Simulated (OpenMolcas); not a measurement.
# Pt⁵⁺ among point charges: CASSCF and CASPT2 levels and susceptibility, part 2 of 2

How does a field of 5 point charges split the states of Pt⁵⁺, and what χT follows?

OpenMolcas 26.06; ANO-RCC-VDZP, DKH2, active space 5 electrons in 5 orbitals (5d), orbitals: per spin and parity. Surroundings: 5 point charges of -1 e arranged as a trigonal bipyramid (D3h), 2.06 Å from the ion, with the axial distance 2.348 Å.

## (7) CASPT2: IPEA 0.25, imaginary shift 0.1 (closed shells correlated: 4f 5s 5p)

The input, a.inp:

```
>>> COPY JOB001 $Project.JobIph
&CASPT2
Multistate=1 1
Frozen=23
IPEA=0.25
Imaginary=0.1
MaxIter=60
WThr=0.0 0.3 0.05
PrWF=0.5
NoMix
>>> COPY JOB002 $Project.JobIph
&CASPT2
Multistate=24 1 2 3 4 5 6 7 8 9 10 11 12 13 14 15 16 17 18 19 20 21 22
23 24
NoMult
Frozen=23
IPEA=0.25
Imaginary=0.1
MaxIter=60
WThr=0.0 0.3 0.05
PrWF=0.5
NoMix
>>> COPY JOB003 $Project.JobIph
&CASPT2
Multistate=75 1 2 3 4 5 6 7 8 9 10 11 12 13 14 15 16 17 18 19 20 21 22
23 24 25 26 27 28 29 30 31 32 33 34 35 36 37 38 39 40 41 42 43 44 45 46
47 48 49 50 51 52 53 54 55 56 57 58 59 60 61 62 63 64 65 66 67 68 69 70
71 72 73 74 75
NoMult
Frozen=23
IPEA=0.25
Imaginary=0.1
MaxIter=60
WThr=0.0 0.3 0.05
PrWF=0.5
NoMix
```

The log of the run:

```text
Orbital specifications:
      -----------------------

      Symmetry species                           1
                                                 a
      Frozen orbitals                           23
      Inactive orbitals                         11
      Active orbitals                            5
      Secondary orbitals                        20
      Deleted orbitals                           0
      Number of basis functions                 59
Type of calculation                        SS-CASPT2
      Fock operator                              state-specific
      IPEA shift                                 0.25
      Real shift                                 0.00
      Imaginary shift                            0.10
      The input orbitals will be transformed to quasi-canonical
Reference energy:      -18396.4136103778
      E2 (Non-variational):      -0.2257604013
      Shift correction:          -0.0000725687
      E2 (Variational):          -0.2258329700
      Total energy:          -18396.6394433478
      Residual norm:              0.0000000298
      Reference weight:           0.96286
      Contributions to the CASPT2 correlation energy
      Active & Virtual Only:         -0.0366282442
      One Inactive Excited:          -0.1024457342
      Two Inactive Excited:          -0.0866864229
::    CASPT2 Root  1     Total energy: -18396.63944335
Orbital specifications:
      -----------------------

      Symmetry species                           1
                                                 a
      Frozen orbitals                           23
      Inactive orbitals                         11
      Active orbitals                            5
      Secondary orbitals                        20
      Deleted orbitals                           0
      Number of basis functions                 59
Type of calculation                        SS-CASPT2
      Fock operator                              state-specific
      IPEA shift                                 0.25
      Real shift                                 0.00
      Imaginary shift                            0.10
      The input orbitals will be transformed to quasi-canonical
Reference energy:      -18396.2791464151
      E2 (Non-variational):      -0.2332496569
      Shift correction:          -0.0000851006
      E2 (Variational):          -0.2333347574
      Total energy:          -18396.5124811725
      Residual norm:              0.0000006959
      Reference weight:           0.96078
      Contributions to the CASPT2 correlation energy
      Active & Virtual Only:         -0.0397912320
      One Inactive Excited:          -0.1053212065
      Two Inactive Excited:          -0.0881372184
Reference energy:      -18396.2791464147
      E2 (Non-variational):      -0.2332495490
      Shift correction:          -0.0000851003
      E2 (Variational):          -0.2333346494
      Total energy:          -18396.5124810641
      Residual norm:              0.0000006959
      Reference weight:           0.96078
      Contributions to the CASPT2 correlation energy
      Active & Virtual Only:         -0.0397912532
      One Inactive Excited:          -0.1053210747
      Two Inactive Excited:          -0.0881372212
::    CASPT2 Root  1     Total energy: -18396.51248117
::    CASPT2 Root  2     Total energy: -18396.51248106
::    CASPT2 Root  3     Total energy: -18396.51102241
::    CASPT2 Root  4     Total energy: -18396.51100082
::    CASPT2 Root  5     Total energy: -18396.51034980
::    CASPT2 Root  6     Total energy: -18396.51043695
::    CASPT2 Root  7     Total energy: -18396.51044092
::    CASPT2 Root  8     Total energy: -18396.51057702
::    CASPT2 Root  9     Total energy: -18396.50981387
::    CASPT2 Root 10     Total energy: -18396.49415972
::    CASPT2 Root 11     Total energy: -18396.49019531
::    CASPT2 Root 12     Total energy: -18396.49019527
::    CASPT2 Root 13     Total energy: -18396.48616229
::    CASPT2 Root 14     Total energy: -18396.48616201
::    CASPT2 Root 15     Total energy: -18396.48529351
::    CASPT2 Root 16     Total energy: -18396.48568855
::    CASPT2 Root 17     Total energy: -18396.48571169
::    CASPT2 Root 18     Total energy: -18396.42937129
::    CASPT2 Root 19     Total energy: -18396.42860432
::    CASPT2 Root 20     Total energy: -18396.42859034
::    CASPT2 Root 21     Total energy: -18396.42896376
::    CASPT2 Root 22     Total energy: -18396.42895243
::    CASPT2 Root 23     Total energy: -18396.42777123
::    CASPT2 Root 24     Total energy: -18396.42777146
Orbital specifications:
      -----------------------

      Symmetry species                           1
                                                 a
      Frozen orbitals                           23
      Inactive orbitals                         11
      Active orbitals                            5
      Secondary orbitals                        20
      Deleted orbitals                           0
      Number of basis functions                 59
Type of calculation                        SS-CASPT2
      Fock operator                              state-specific
      IPEA shift                                 0.25
      Real shift                                 0.00
      Imaginary shift                            0.10
      The input orbitals will be transformed to quasi-canonical
Reference energy:      -18396.2193432089
      E2 (Non-variational):      -0.2328765969
      Shift correction:          -0.0000781659
      E2 (Variational):          -0.2329547628
      Total energy:          -18396.4522979717
      Residual norm:              0.0000003633
      Reference weight:           0.96123
      Contributions to the CASPT2 correlation energy
      Active & Virtual Only:         -0.0371185800
      One Inactive Excited:          -0.1111635757
      Two Inactive Excited:          -0.0845944413
Reference energy:      -18396.2193432080
      E2 (Non-variational):      -0.2329625346
      Shift correction:          -0.0000783069
      E2 (Variational):          -0.2330408415
      Total energy:          -18396.4523840494
      Residual norm:              0.0000003638
      Reference weight:           0.96120
      Contributions to the CASPT2 correlation energy
      Active & Virtual Only:         -0.0371239363
      One Inactive Excited:          -0.1112397042
      Two Inactive Excited:          -0.0845988940
::    CASPT2 Root  1     Total energy: -18396.45229797
::    CASPT2 Root  2     Total energy: -18396.45238405
::    CASPT2 Root  3     Total energy: -18396.45201794
::    CASPT2 Root  4     Total energy: -18396.45201807
::    CASPT2 Root  5     Total energy: -18396.45150936
::    CASPT2 Root  6     Total energy: -18396.45148672
::    CASPT2 Root  7     Total energy: -18396.45150545
::    CASPT2 Root  8     Total energy: -18396.45147451
::    CASPT2 Root  9     Total energy: -18396.45004317
::    CASPT2 Root 10     Total energy: -18396.45187596
::    CASPT2 Root 11     Total energy: -18396.45182729
::    CASPT2 Root 12     Total energy: -18396.45015531
::    CASPT2 Root 13     Total energy: -18396.45009266
::    CASPT2 Root 14     Total energy: -18396.43754527
::    CASPT2 Root 15     Total energy: -18396.43754529
::    CASPT2 Root 16     Total energy: -18396.43713378
::    CASPT2 Root 17     Total energy: -18396.43714795
::    CASPT2 Root 18     Total energy: -18396.43500144
::    CASPT2 Root 19     Total energy: -18396.42889895
::    CASPT2 Root 20     Total energy: -18396.42886627
::    CASPT2 Root 21     Total energy: -18396.42843394
::    CASPT2 Root 22     Total energy: -18396.42621788
::    CASPT2 Root 23     Total energy: -18396.42610327
::    CASPT2 Root 24     Total energy: -18396.42537912
::    CASPT2 Root 25     Total energy: -18396.42537925
::    CASPT2 Root 26     Total energy: -18396.41148024
::    CASPT2 Root 27     Total energy: -18396.41147166
::    CASPT2 Root 28     Total energy: -18396.41151170
::    CASPT2 Root 29     Total energy: -18396.41150476
::    CASPT2 Root 30     Total energy: -18396.41134033
```

Time for this run: 22 s (1 thread, shared host).

SS-CASPT2: lowest energy less the reference's lowest, -0.2258 hartree; reference weights 0.954 to 0.963.

Spin-free states, with their symmetry labels:

```
  state  degeneracy  E (cm-1)  free-ion L (%)
    6A1           1         0         S (100)
     4E           2     27865          G (92)
    4A2           1     28185          G (99)
    4A1           1     28190          G (99)
     4E           2     28298         G (100)
     4E           2     28323         G (100)
    4A1           1     28450         G (100)
    4A2           1     31886         P (100)
     4E           2     32756          P (84)
     4E           2     33641          D (91)
     4E           2     33743         D (100)
    4A1           1     33832         D (100)
     2E           2     41064          I (94)
     2E           2     41135          I (97)
doublet           2     41172         I (100)
    2A1           1     41247          I (96)
     2E           2     41251          I (98)
    2A2           1     41252          I (96)
     2E           2     41551         I (100)
    2A1           1     41569         I (100)
     2E           2     44312          D (69)
     2E           2     44400          D (76)
    2A1           1     44870         D (100)
    4A2           1     46105         F (100)
```

With spin-orbit coupling:

```json
{"E (cm-1)": "0", "Degeneracy": "2", "Label": "E3/2", "2S+1": "6", "g": "0.00 0.00 5.71"}
{"E (cm-1)": "20", "Degeneracy": "2", "Label": "E1/2", "2S+1": "6", "g": "1.91 5.72 5.72"}
{"E (cm-1)": "91", "Degeneracy": "2", "Label": "E1/2", "2S+1": "6", "g": "0.00 0.00 9.54"}
{"E (cm-1)": "18880", "Degeneracy": "2", "Label": "E3/2", "2S+1": "4", "g": "0.00 0.00 3.18"}
{"E (cm-1)": "19790", "Degeneracy": "2", "Label": "E1/2", "2S+1": "4", "g": "1.28 3.23 3.23"}
{"E (cm-1)": "19990", "Degeneracy": "2", "Label": "E1/2", "2S+1": "4", "g": "0.00 0.00 5.24"}
{"E (cm-1)": "27070", "Degeneracy": "2", "Label": "E1/2", "2S+1": "4", "g": "0.03 0.03 5.62"}
{"E (cm-1)": "27080", "Degeneracy": "2", "Label": "E3/2", "2S+1": "4", "g": "0.00 0.00 2.87"}
{"E (cm-1)": "27140", "Degeneracy": "2", "Label": "E1/2", "2S+1": "4", "g": "1.04 4.21 4.21"}
{"E (cm-1)": "27510", "Degeneracy": "2", "Label": "E1/2", "2S+1": "4", "g": "0.03 0.03 7.80"}
{"E (cm-1)": "27580", "Degeneracy": "2", "Label": "E1/2", "2S+1": "4", "g": "0.82 3.35 3.35"}
{"E (cm-1)": "27870", "Degeneracy": "2", "Label": "E3/2", "2S+1": "4", "g": "0.00 0.00 4.28"}
{"E (cm-1)": "28950", "Degeneracy": "2", "Label": "E1/2", "2S+1": "4", "g": "0.00 0.00 13.30"}
{"E (cm-1)": "29010", "Degeneracy": "2", "Label": "E1/2", "2S+1": "4", "g": "0.04 0.04 5.87"}
{"E (cm-1)": "29050", "Degeneracy": "2", "Label": "E3/2", "2S+1": "4", "g": "0.00 0.00 3.54"}
{"E (cm-1)": "29150", "Degeneracy": "2", "Label": "E3/2", "2S+1": "4", "g": "0.00 0.00 10.83"}
{"E (cm-1)": "29180", "Degeneracy": "2", "Label": "E1/2", "2S+1": "4", "g": "0.07 0.07 8.24"}
{"E (cm-1)": "29250", "Degeneracy": "2", "Label": "E1/2", "2S+1": "4", "g": "1.19 6.08 6.08"}
{"E (cm-1)": "29450", "Degeneracy": "2", "Label": "E1/2", "2S+1": "4", "g": "1.45 2.61 2.61"}
{"E (cm-1)": "29720", "Degeneracy": "2", "Label": "E1/2", "2S+1": "4", "g": "0.03 0.03 5.05"}
{"E (cm-1)": "30320", "Degeneracy": "2", "Label": "E3/2", "2S+1": "4", "g": "0.00 0.00 3.13"}
{"E (cm-1)": "30400", "Degeneracy": "2", "Label": "E1/2", "2S+1": "4", "g": "0.02 0.02 8.40"}
{"E (cm-1)": "30530", "Degeneracy": "2", "Label": "E1/2", "2S+1": "4", "g": "0.03 0.03 6.27"}
{"E (cm-1)": "30610", "Degeneracy": "2", "Label": "E1/2", "2S+1": "4", "g": "1.30 5.31 5.31"}
```

Powder χT (cm³ K/mol): 1.31 at 2 K, 1.75 at 5 K, 2.38 at 10 K, 3.08 at 20 K, 3.67 at 50 K, 3.87 at 100 K, 3.92 at 150 K, 3.95 at 200 K, 3.95 at 250 K, 3.96 at 300 K.

## (8) The methods side by side

A. CASSCF
B. SS-CASPT2, IPEA 0.25, imaginary shift 0.1 (closed shells correlated: 4f 5s 5p)

```
method  ground state  first gap with spin-orbit (cm-1)  χT at 300 K
     A           6A1                              31.7         4.04
     B           6A1                              19.7         3.96
```

## (9) What came out

The summary covers parts 1 to 2.

```
                 quantity                                                                           value
                   method  SS-CASPT2, IPEA 0.25, imaginary shift 0.1 (closed shells correlated: 4f 5s 5p)
   spin-free ground state                                                 6A1, 1-fold in its orbital part
             lowest level                                               2-fold E3/2, g = 0.00, 0.00, 5.71
               next level                                                                       19.7 cm⁻¹
              χT at 300 K                                                                  3.96 cm³ K/mol
effective moment at 300 K                                                                         5.63 μB
```

Cost by method:

```
                                                 method  time of its own steps  time with the reference
                                              A. CASSCF                   28 s                     28 s
B. SS-CASPT2, IPEA 0.25, imaginary shift 0.1, +4f 5s 5p                   22 s                     50 s
```

Times are of one thread on a shared host.

What this shows: The spin-free ground state (6A1) comes to 100 % from free-ion S terms and keeps the highest spin of the shell. χT at 300 K is 3.96, against 4.39 cm³ K/mol for the spin alone, so spin-orbit coupling lowers it. An active space of the d shell alone favours high spin; real ions in strong fields can be low spin. CASPT2 does not keep the components of a term degenerate, and the means are used. The field of point charges can differ much from that of real complexes. With metal d orbitals alone active, the gaps between spin states are rough; where two lie within a few thousand cm-1, their order is open. This is an electrostatic model: the charges have no orbitals.

Timing: of two timed runs behind this, the shorter needed 22 s of wall time and the longer 28 s, on one thread (processor not recorded).
